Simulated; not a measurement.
# TiFe: a trial structure relaxed, part 2 of 2

Where does TiFe go from the start given, structure reported for this formula (Pm-3m, No. 221)?

DFT PBE, scalar-relativistic, plane waves, PAW. Earlier steps stand in the parts before.

## 4. Variant: xc revpbe, n_extra_bands 1, ecutwfc left out

input.yaml reads:

```yaml
crystal:
  lattice:
    - [2.9542912816, 0.0, 0.0]
    - [0.0, 2.9542912816, 0.0]
    - [0.0, 0.0, 2.9542912816]
  atoms:
    - { symbol: Ti, position: [0.5, 0.5, 0.5] }
    - { symbol: Fe, position: [0.0, 0.0, 0.0], spin: 0.12 }
kpoints:
  mp_grid: { grid: [18, 18, 18] }
hamiltonian:
  xc: revpbe
scf:
  occupations: { method: gaussian, width: 0.1 }
  n_extra_bands: 1
output:
  forces: true
  eigenvalues: true
  stress: true
magnetization:
  spin_polarized: true
```

Run with:

```sh
> dft run input.yaml --threads 1 --pin off --max-ram 2560MiB --backend cpu --events-out ev --progress --plain --runs-dir out
```

Output (excerpt; [...] marks lines left out):

```text
Warning: the band count 15 (scf.n_extra_bands) hosts the net moment |M| = 0.1200 μB (N_el = 28) but caps the reachable moment at 2·n_bands − N_el = 2.0000 μB, below the 19 bands that the automatic rule leaves for it — a moment growing past the seed, or the majority channel's smearing [...]
Warning: RAYON_NUM_THREADS=1 ignored (pool sized by the plan → 1); use --threads N
scf.n_extra_bands = 1 over 14 filled bands (N_el = 28.0): the run solves 15 bands
[...]
Pseudopotentials: kind: paw
Pseudopotential: Ti, paw, valence charge 12, recommended cutoff 420 eV (normal), Ti.paw
Pseudopotential: Fe, paw, valence charge 16, recommended cutoff 420 eV (normal), Fe.paw
Functional definition: revPBE
[...]
Crystal: 2 atoms, lattice volume = 25.785 Å³
Basis set: ecut = 420 eV, 485 PW (Γ), exchange–correlation on 40×40×40 points (8 copies of the dense FFT grid, shifted against one another)
Bands: 15, of which v1, the nominal top of the filled ones, is band 14 counted from 1 (13 counted from 0)
Symmetry: 48 space group operations
Space group: Pm-3m (ITA 221), of the structure as read, at distance tolerance 3.0e-5 Å
[...]
WARN: the starting moments were not kept: the SCF closed with an absolute magnetisation of 5.0e-6 μB, where they sum to 0.12 μB in size (1 site). That is at most 0.1 of that sum. Measured as dr2_m measures the in/out step, that magnetisation stands 1.4e-11 eV from none, at or under the [...]
SCF converged after 14 iterations
Magnetization: 0.0000 μB (14.0000 up, 14.0000 down)
Absolute magnetization: 0.0000 μB (∫|ρ↑−ρ↓|, with the PAW one-centre terms)
Spin contamination: not available (both channels occupy the highest level that they solve, and more of it may lie above: more bands (scf.n_extra_bands) resolve it)
Per-site moments (μB) at R_I (Å): [(-1.3729049422110897e-6, 1.0553776612683508), (2.460078277058013e-6, 1.0553776612683508)]
Free energy (F): -6987.469860 eV
[...]
E sigma→0 (E₀):  -6987.468758 eV
Entropy (-TS):   -0.002204 eV (-1.102 meV/atom)
Fermi energy:    17.526197 eV
[...]
--- Forces (eV/Å), atoms counted from 1 ---
  atom   1  Ti     0.00000000     0.00000000     0.00000000
  atom   2  Fe    -0.00000000    -0.00000000     0.00000000
[...]
--- Stress (GPa, compression-positive) ---
        3.305844       0.000000       0.000000
        0.000000       3.305844       0.000000
        0.000000       0.000000       3.305844
  P = ⅓ Tr σ = 3.3058 GPa (33.058 kbar)
--- Band table (eV; the first three rows and the last of 440) ---
  k-point 0 ↑: bands = ["-69.4302", "-39.3970", "-35.4321", "-35.4321", "-35.4321", "-15.4487", "-15.4487", "-15.4487", "10.0604", "13.8201", "13.8201", "16.5356", "16.5356", "16.5356", "18.8513"]
[...]
```

It took 18 s on 1 thread of Intel Xeon Platinum 8375C at 2.90GHz (Ice Lake), shared host; peak memory 0.51 GiB.

| run | ending | energy change | pressure (GPa) | gap (eV) | force (eV/Å) | cycles | time |
| --- | --- | --- | --- | --- | --- | --- | --- |
| step 3 | converged | - | 0.0 | 0.00 | 0.00 | - | 71 s |
| variant | converged | not comparable | 3.3 | 0.00 | 0.00 | 14 | 18 s |

A change of functional puts the total energy on another scale; the pressure goes from 0.0 to 3.3 GPa. At this fixed cell a higher pressure means that this functional prefers a larger volume than the reference.

## 5. Results

What follows sums up all 2 parts. Changes of volume or cell count from the first structure of part 1.

Formation energies count from the elements, computed with the same settings in runs not shown here.

| quantity | value |
| --- | --- |
| cell | a = 2.954 Å, b = 2.954 Å, c = 2.954 Å, α = 90.00°, β = 90.00°, γ = 90.00° |
| space group | Pm-3m (No. 221) |
| volume | 12.89 Å³/atom |
| gap on the mesh | none (metal) |
| formation energy from the elements | -0.428 eV/atom |

The space group stayed Pm-3m, and from the first guess the volume went from 13.18 to 12.89 Å³/atom. With -0.43 eV/atom it lies under the elements, which doesn't yet make it stable against other compounds of them.
